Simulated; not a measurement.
# BGeHCl (quartet): B97M-V, PBE0 over a scan of the distance B2–Ge3, cc-pVDZ, part 2 of 3

Gaussian basis; cc-pVDZ, all electrons in the functionals.

## (12) B97M-V, 6.812 Å

in.yaml

```yaml
crystal:
  periodic: [false, false, false]
  atoms:
    - {symbol: Cl, position_ang: [0.000000, 0.605243, 4.506338]}
    - {symbol: B, position_ang: [0.000000, 1.498639, 3.031456]}
    - {symbol: Ge, position_ang: [0.000000, -1.453317, -3.107705]}
    - {symbol: H, position_ang: [0.000000, -0.650564, -4.430089]}
basis:
  gaussian: {orbitals: cc-pVDZ}
magnetization: {spin_polarized: true, initial_magnetization: 3}
hamiltonian: {xc: {name: B97M-V}}
```

Launch:

```bash
$ dft run in.yaml --threads 1 --pin off --events-out ev --progress --plain --max-ram 2393MiB
```

The program printed (excerpt; [...] marks lines left out):

```text
Functional definition: B97M-V
  name "B97M-V"
  cite "Mardirossian & Head-Gordon, J. Chem. Phys. 142, 074111 (2015) doi:10.1063/1.4907719"
  cite "Becke, J. Chem. Phys. 107, 8554 (1997) doi:10.1063/1.475007"
  cite "Vydrov & Van Voorhis, J. Chem. Phys. 133, 244103 (2010) doi:10.1063/1.3521275"
  # Of w^i u^j: cxij and so on, Table III.
[...]
  gx(w, u) = cx00 + cx01*u + cx02*u^2 + (cx10 + cx11*u)*w
[...]
      + integral(e_c_pw_mod_opposite_spin*gos(b97_w_opposite, b97_u_opposite)) + vv10(b, c)
700 factors; integrals over basis functions are off by at most 1.2e-3 eV
[...]
mean field -69713.06433047 eV, -2561.9078609325 hartree, gradient 2.1e-6 eV, S^2 3.751744; 14 other end points of the search recorded, 0 dependent functions left out
reference -69713.06439245 eV, -2561.9078632104 hartree; 29, 26 occupied and 35, 38 virtual orbitals, 700 factors
Total energy: -69713.06439245 eV, -2561.9078632104 hartree
```

Wall time 2.7 min (1 thread of Arm Neoverse V1, shared host).

From the report: ⟨S²⟩ of the determinant 3.752 (pure quartet: 3.75).

From 2.007 Å: +61.8 kcal/mol.

## (13) PBE0, 1.643 Å

in.yaml

```yaml
crystal:
  periodic: [false, false, false]
  atoms:
    - {symbol: Cl, position_ang: [0.000000, -0.198712, 1.959368]}
    - {symbol: B, position_ang: [0.000000, 0.694684, 0.484486]}
    - {symbol: Ge, position_ang: [0.000000, -0.017304, -0.996231]}
    - {symbol: H, position_ang: [0.000000, 0.785449, -2.318615]}
basis:
  gaussian: {orbitals: cc-pVDZ}
magnetization: {spin_polarized: true, initial_magnetization: 3}
hamiltonian: {xc: {name: PBE0}}
output: {orbitals: {seedname: orbitals}}
```

Same command.

The program printed (excerpt; [...] marks lines left out):

```text
Functional definition: PBE0
  name "PBE0"
  cite "Adamo & Barone, J. Chem. Phys. 110, 6158 (1999) doi:10.1063/1.478522"
  cite "Perdew, Burke & Ernzerhof, Phys. Rev. Lett. 77, 3865 (1996) doi:10.1103/PhysRevLett.77.3865"
  parent pbe
[...]
698 factors; integrals over basis functions are off by at most 1.0e-3 eV
[...]
mean field -69715.59579187 eV, -2562.0008904233 hartree, gradient 6.6e-5 eV, S^2 3.754352; 0 other end points of the search recorded, 0 dependent functions left out
reference -69715.59581536 eV, -2562.0008912865 hartree; 29, 26 occupied and 35, 38 virtual orbitals, 698 factors
Total energy: -69715.59581536 eV, -2562.0008912865 hartree
```

Wall time 3.4 s (1 thread of Arm Neoverse V1, shared host).

From the report: ⟨S²⟩ of the determinant 3.754 (pure quartet: 3.75).

## (14) PBE0, 1.832 Å

in.yaml

```yaml
crystal:
  periodic: [false, false, false]
  atoms:
    - {symbol: Cl, position_ang: [0.000000, -0.148409, 2.063983]}
    - {symbol: B, position_ang: [0.000000, 0.744987, 0.589101]}
    - {symbol: Ge, position_ang: [0.000000, -0.048904, -1.061948]}
    - {symbol: H, position_ang: [0.000000, 0.753849, -2.384332]}
basis:
  gaussian: {orbitals: cc-pVDZ}
magnetization: {spin_polarized: true, initial_magnetization: 3}
hamiltonian: {xc: {name: PBE0}}
output: {forces: true, orbitals: {seedname: orbitals}}
```

Launched as before.

The program printed:

```text
Functional definition: PBE0
  name "PBE0"
  cite "Adamo & Barone, J. Chem. Phys. 110, 6158 (1999) doi:10.1063/1.478522"
  cite "Perdew, Burke & Ernzerhof, Phys. Rev. Lett. 77, 3865 (1996) doi:10.1103/PhysRevLett.77.3865"
  parent pbe
  parameter a = 0.25
  parameter kappa = 0.804
  parameter beta = 0.06672455060314922
  exchange = (1 - a)*pbe_x(kappa = kappa, mu = beta*pi^2/3) + a*exact_x
  correlation = pbe_c(beta = beta)
698 factors; integrals over basis functions are off by at most 1.0e-3 eV
mean field evaluation 1: about -69715.2415 eV, gradient 1.4e1 eV
mean field evaluation 2: about -69714.5809 eV, gradient 1.8e1 eV
mean field evaluation 4: about -69716.9244 eV, gradient 8.5e-1 eV
mean field evaluation 8: about -69716.9729 eV, gradient 2.4e-2 eV
mean field evaluation 16: about -69716.9729 eV, gradient 5.3e-5 eV
mean field -69716.97293896 eV, -2562.0514996454 hartree, gradient 5.3e-5 eV, S^2 3.754242; 0 other end points of the search recorded, 0 dependent functions left out
the calculation of the forces begins
reference -69716.97296285 eV, -2562.0515005233 hartree; 29, 26 occupied and 35, 38 virtual orbitals, 698 factors
Total energy: -69716.97296285 eV, -2562.0515005233 hartree
Atom 0 at     0.000000    -0.148409     2.063983 Å, force    -0.000000    -0.259448     0.559179 eV/Å
Atom 1 at     0.000000     0.744987     0.589101 Å, force     0.000000     1.766398     2.854532 eV/Å
Atom 2 at     0.000000    -0.048904    -1.061948 Å, force    -0.000000    -1.488672    -3.312837 eV/Å
Atom 3 at     0.000000     0.753849    -2.384332 Å, force    -0.000000    -0.018277    -0.100873 eV/Å
Dipole moment:     0.000000    -0.130270    -0.281462 e Å
```

It took 4.1 s on 1 thread of Arm Neoverse V1, shared host.

From the report: ⟨S²⟩ of the determinant 3.754 (pure quartet: 3.75).

Orbitals, density, ELF and potential are computed afterwards from the orbital file.

Frontier orbitals at PBE0/cc-pVDZ (alpha spin), with the share of their density that lies nearest to each atom:

```csv
orbital,energy (eV),lies on
HOMO,-5.09,B2 56 %; Ge3 25 %; Cl1 13 %
LUMO,-1.22,B2 53 %; Ge3 28 %; Cl1 10 %
```

ELF in a plane through or near 4 of the atoms.

Ten even steps from ' ' (0.00) to '@' (1.00):
```
                    ......                              
                ..::======::                            
                --++####**++..                          
              ..++##%%%%%%**--      ..::--::..          
              ::++########**--      ==++**++::..        
              ::++**++======--..  ..**##%%##==::        
            ..--++==::....::--..  ::##%%%%%%**==..      
        ..--++**++----++==::----..==%%%%%%%%##++..      
      ..**@@@@@@%%==**==##::****==****------%%**--..    
      ::%%@@@@@@@@**--**++::%%##==##++--##::%%##--..    
      ::@@@@@@@@@@##::::::==%%--..**##..--==%%%%==..    
      ..%%@@@@@@@@@@--::--##++--++--%%##**%%%%##==..    
        ##@@@@@@@@%%--::==**++--::==++++##%%##**::      
        --##@@@@%%++..  ::++########==::==++++==..      
          --****==..    ::++%%@@@@%%--....::::::        
            ::::..      ..++%%@@@@%%--                  
                        ..==%%@@@@%%--                  
                          ::**%%%%##::                  
                            --==++==..                  
                              ....                      
```
The map spans 9.8 Å across and 6.2 Å up, centred on the molecule. Atoms in the plane (x, y in Å): Cl1 (2.3, 0.2), B2 (0.7, -0.5), Ge3 (-0.8, 0.5), H4 (-2.2, -0.2).

On the surface of density 0.002 e/bohr³ the electrostatic potential runs from -0.67 V near B2 to 0.99 V near Ge3.

The spin density lies nearest to Ge3 47 %; B2 40 %; H4 7 %; Cl1 6 %.

## (15) PBE0, 2.007 Å

in.yaml

```yaml
crystal:
  periodic: [false, false, false]
  atoms:
    - {symbol: Cl, position_ang: [0.000000, -0.101777, 2.160962]}
    - {symbol: B, position_ang: [0.000000, 0.791619, 0.686080]}
    - {symbol: Ge, position_ang: [0.000000, -0.078196, -1.122868]}
    - {symbol: H, position_ang: [0.000000, 0.724557, -2.445252]}
basis:
  gaussian: {orbitals: cc-pVDZ}
magnetization: {spin_polarized: true, initial_magnetization: 3}
hamiltonian: {xc: {name: PBE0}}
output: {forces: true, orbitals: {seedname: orbitals}}
```

Launched as before.

The program printed:

```text
Functional definition: PBE0
  name "PBE0"
  cite "Adamo & Barone, J. Chem. Phys. 110, 6158 (1999) doi:10.1063/1.478522"
  cite "Perdew, Burke & Ernzerhof, Phys. Rev. Lett. 77, 3865 (1996) doi:10.1103/PhysRevLett.77.3865"
  parent pbe
  parameter a = 0.25
  parameter kappa = 0.804
  parameter beta = 0.06672455060314922
  exchange = (1 - a)*pbe_x(kappa = kappa, mu = beta*pi^2/3) + a*exact_x
  correlation = pbe_c(beta = beta)
698 factors; integrals over basis functions are off by at most 1.1e-3 eV
mean field evaluation 1: about -69715.9033 eV, gradient 1.2e1 eV
mean field evaluation 2: about -69715.3837 eV, gradient 1.6e1 eV
mean field evaluation 4: about -69717.2262 eV, gradient 9.0e-1 eV
mean field evaluation 8: about -69717.2704 eV, gradient 3.0e-2 eV
mean field evaluation 16: about -69717.2704 eV, gradient 7.5e-5 eV
mean field -69717.27039218 eV, -2562.0624308493 hartree, gradient 7.5e-5 eV, S^2 3.754250; 0 other end points of the search recorded, 0 dependent functions left out
the calculation of the forces begins
reference -69717.27041643 eV, -2562.0624317405 hartree; 29, 26 occupied and 35, 38 virtual orbitals, 698 factors
Total energy: -69717.27041643 eV, -2562.0624317405 hartree
Atom 0 at     0.000000    -0.101777     2.160962 Å, force    -0.000000    -0.256790     0.392831 eV/Å
Atom 1 at     0.000000     0.791619     0.686080 Å, force     0.000000     0.314643    -0.308233 eV/Å
Atom 2 at     0.000000    -0.078196    -1.122868 Å, force     0.000000    -0.093443    -0.030079 eV/Å
Atom 3 at     0.000000     0.724557    -2.445252 Å, force    -0.000000     0.035590    -0.054519 eV/Å
Dipole moment:     0.000000    -0.122972    -0.253954 e Å
```

It took 4 s on 1 thread of Arm Neoverse V1, shared host.

From the report: ⟨S²⟩ of the determinant 3.754 (pure quartet: 3.75).

## (16) PBE0, 2.201 Å

in.yaml

```yaml
crystal:
  periodic: [false, false, false]
  atoms:
    - {symbol: Cl, position_ang: [0.000000, -0.050198, 2.268231]}
    - {symbol: B, position_ang: [0.000000, 0.843198, 0.793349]}
    - {symbol: Ge, position_ang: [0.000000, -0.110597, -1.190252]}
    - {symbol: H, position_ang: [0.000000, 0.692156, -2.512636]}
basis:
  gaussian: {orbitals: cc-pVDZ}
magnetization: {spin_polarized: true, initial_magnetization: 3}
hamiltonian: {xc: {name: PBE0}}
output: {forces: true, orbitals: {seedname: orbitals}}
```

Same command.

The program printed:

```text
Functional definition: PBE0
  name "PBE0"
  cite "Adamo & Barone, J. Chem. Phys. 110, 6158 (1999) doi:10.1063/1.478522"
  cite "Perdew, Burke & Ernzerhof, Phys. Rev. Lett. 77, 3865 (1996) doi:10.1103/PhysRevLett.77.3865"
  parent pbe
  parameter a = 0.25
  parameter kappa = 0.804
  parameter beta = 0.06672455060314922
  exchange = (1 - a)*pbe_x(kappa = kappa, mu = beta*pi^2/3) + a*exact_x
  correlation = pbe_c(beta = beta)
698 factors; integrals over basis functions are off by at most 1.1e-3 eV
mean field evaluation 1: about -69715.9997 eV, gradient 1.0e1 eV
mean field evaluation 2: about -69715.5567 eV, gradient 1.4e1 eV
mean field evaluation 4: about -69717.0477 eV, gradient 9.0e-1 eV
mean field evaluation 8: about -69717.0900 eV, gradient 6.5e-2 eV
mean field evaluation 16: about -69717.0901 eV, gradient 6.7e-5 eV
mean field -69717.09005505 eV, -2562.0558035821 hartree, gradient 6.8e-5 eV, S^2 3.754388; 0 other end points of the search recorded, 0 dependent functions left out
the calculation of the forces begins
reference -69717.09007975 eV, -2562.0558044901 hartree; 29, 26 occupied and 35, 38 virtual orbitals, 698 factors
Total energy: -69717.09007975 eV, -2562.0558044901 hartree
Atom 0 at     0.000000    -0.050198     2.268231 Å, force    -0.000000    -0.231143     0.208139 eV/Å
Atom 1 at     0.000000     0.843198     0.793349 Å, force     0.000000    -0.407377    -1.776884 eV/Å
Atom 2 at     0.000000    -0.110597    -1.190252 Å, force     0.000000     0.546352     1.627471 eV/Å
Atom 3 at     0.000000     0.692156    -2.512636 Å, force    -0.000000     0.092168    -0.058726 eV/Å
Dipole moment:    -0.000000    -0.106259    -0.185891 e Å
```

Wall time 4.2 s (1 thread of Arm Neoverse V1, shared host).

From the report: ⟨S²⟩ of the determinant 3.754 (pure quartet: 3.75).

From 2.007 Å: +4.2 kcal/mol.

## (17) PBE0, 2.449 Å

in.yaml

```yaml
crystal:
  periodic: [false, false, false]
  atoms:
    - {symbol: Cl, position_ang: [0.000000, 0.015808, 2.405504]}
    - {symbol: B, position_ang: [0.000000, 0.909204, 0.930622]}
    - {symbol: Ge, position_ang: [0.000000, -0.152061, -1.276484]}
    - {symbol: H, position_ang: [0.000000, 0.650692, -2.598868]}
basis:
  gaussian: {orbitals: cc-pVDZ}
magnetization: {spin_polarized: true, initial_magnetization: 3}
hamiltonian: {xc: {name: PBE0}}
output: {orbitals: {seedname: orbitals}}
```

The command is unchanged.

The program printed (excerpt; [...] marks lines left out):

```text
Functional definition: PBE0
  name "PBE0"
  cite "Adamo & Barone, J. Chem. Phys. 110, 6158 (1999) doi:10.1063/1.478522"
  cite "Perdew, Burke & Ernzerhof, Phys. Rev. Lett. 77, 3865 (1996) doi:10.1103/PhysRevLett.77.3865"
  parent pbe
[...]
699 factors; integrals over basis functions are off by at most 1.1e-3 eV
[...]
mean field -69716.56193215 eV, -2562.0363954236 hartree, gradient 6.8e-5 eV, S^2 3.754888; 2 other end points of the search recorded, 0 dependent functions left out
reference -69716.56195754 eV, -2562.0363963567 hartree; 29, 26 occupied and 35, 38 virtual orbitals, 699 factors
Total energy: -69716.56195754 eV, -2562.0363963567 hartree
```

It took 3.9 s on 1 thread of Arm Neoverse V1, shared host.

From the report: ⟨S²⟩ of the determinant 3.755 (pure quartet: 3.75).

From 2.007 Å: +16.3 kcal/mol.

## (18) PBE0, 2.714 Å

in.yaml

```yaml
crystal:
  periodic: [false, false, false]
  atoms:
    - {symbol: Cl, position_ang: [0.000000, 0.086339, 2.552187]}
    - {symbol: B, position_ang: [0.000000, 0.979735, 1.077305]}
    - {symbol: Ge, position_ang: [0.000000, -0.196367, -1.368627]}
    - {symbol: H, position_ang: [0.000000, 0.606386, -2.691011]}
basis:
  gaussian: {orbitals: cc-pVDZ}
magnetization: {spin_polarized: true, initial_magnetization: 3}
hamiltonian: {xc: {name: PBE0}}
output: {forces: true, orbitals: {seedname: orbitals}}
```

Same command.

The program printed:

```text
Functional definition: PBE0
  name "PBE0"
  cite "Adamo & Barone, J. Chem. Phys. 110, 6158 (1999) doi:10.1063/1.478522"
  cite "Perdew, Burke & Ernzerhof, Phys. Rev. Lett. 77, 3865 (1996) doi:10.1103/PhysRevLett.77.3865"
  parent pbe
  parameter a = 0.25
  parameter kappa = 0.804
  parameter beta = 0.06672455060314922
  exchange = (1 - a)*pbe_x(kappa = kappa, mu = beta*pi^2/3) + a*exact_x
  correlation = pbe_c(beta = beta)
700 factors; integrals over basis functions are off by at most 1.2e-3 eV
mean field evaluation 1: about -69715.3959 eV, gradient 6.0e0 eV
mean field evaluation 2: about -69715.5817 eV, gradient 5.9e0 eV
mean field evaluation 4: about -69715.8856 eV, gradient 9.1e-1 eV
mean field evaluation 8: about -69715.9308 eV, gradient 8.6e-2 eV
mean field evaluation 16: about -69715.9311 eV, gradient 1.9e-3 eV
mean field evaluation 32: about -69714.8276 eV, gradient 4.1e0 eV
mean field -69715.93105791 eV, -2562.0132112228 hartree, gradient 1.1e-5 eV, S^2 3.756333; 3 other end points of the search recorded, 0 dependent functions left out
the calculation of the forces begins
reference -69715.93108412 eV, -2562.0132121862 hartree; 29, 26 occupied and 35, 38 virtual orbitals, 700 factors
Total energy: -69715.93108412 eV, -2562.0132121862 hartree
Atom 0 at     0.000000     0.086339     2.552187 Å, force     0.000000    -0.086802    -0.162795 eV/Å
Atom 1 at     0.000000     0.979735     1.077305 Å, force     0.000000    -0.782544    -1.978360 eV/Å
Atom 2 at     0.000000    -0.196367    -1.368627 Å, force    -0.000000     0.662066     2.335128 eV/Å
Atom 3 at     0.000000     0.606386    -2.691011 Å, force     0.000000     0.207280    -0.193973 eV/Å
Dipole moment:     0.000000    -0.042616     0.071540 e Å
```

Run time: 5.5 s. Hardware: 1 thread of Arm Neoverse V1, shared host.

From the report: ⟨S²⟩ of the determinant 3.756 (pure quartet: 3.75).

From 2.007 Å: +30.9 kcal/mol.

[end of part 2 of 3]
